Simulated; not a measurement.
# MoRu: convergence with smearing width

Input of the first run (smearing width 0.3 eV); the others differ in this setting and in those tied to it:

The input input.yaml:

```yaml
crystal:
  lattice:
    - [2.777414796, 0.0, 0.0]
    - [-1.388707398, 2.4053117702, 0.0]
    - [0.0, 0.0, 4.463707]
  atoms:
    - { symbol: Ru, position: [0.3333333333, 0.6666666667, 0.5] }
    - { symbol: Mo, position: [0.6666666667, 0.3333333333, 0.0] }
hamiltonian:
  xc: r2scan
  pseudopotentials: { kind: paw }
kpoints:
  mp_grid: { grid: [9, 9, 5] }
scf:
  occupations: { method: fermi_dirac, width: 0.3 }
output:
  forces: true
  stress: true
  eigenvalues: true
```

Potentials or basis: built-in PAW.

Run with:

```sh
$ dft run input.yaml --threads 2 --pin off --max-ram 5632MiB --backend cpu --events-out ev --progress --plain --runs-dir out
```

The cell comes from a database or a generator and needn't be the stable form of this composition.

Hardware: 2 threads of Arm Neoverse V2 (shared host).

Q: The values tried are 0.3 eV, 0.2 eV, 0.15 eV, 0.1 eV, 0.05 eV, 0.025 eV, 0.01 eV, 0.005 eV, loosest first. From which on does the energy stay within 1 meV/atom of the tightest run that finished?

A: From 0.2 eV on.

```csv
smearing width,"energy less the tightest run, at zero smearing (meV/atom)",pressure (GPa),SCF cycles,CPU time (s),peak memory (GiB)
0.3 eV,4.76,-5.31,8,4.8,0.39
0.2 eV,0.87,-6.58,8,4.6,0.39
0.15 eV,-0.17,-6.98,8,4.6,0.39
0.1 eV,-0.37,-7.22,8,4.5,0.39
0.05 eV,-0.38,-7.32,8,4.7,0.39
0.025 eV,-0.29,-7.33,8,4.6,0.39
0.01 eV,-0.11,-7.34,10,5.1,0.39
0.005 eV,0.00,-7.34,9,4.6,0.39
```

Against the tightest run, the pressure stays within 0.1 GPa from 0.05 eV on. Narrower smearing needs a denser k mesh, so at a fixed mesh the narrowest width isn't the most accurate. The tightest run that finished is the yardstick and may itself not be fully converged.

Caveat, for the tightest run too: the PAW data sets come from PBE, with cores solved anew for the run's functional, which leaves a small shift of forces and pressure.
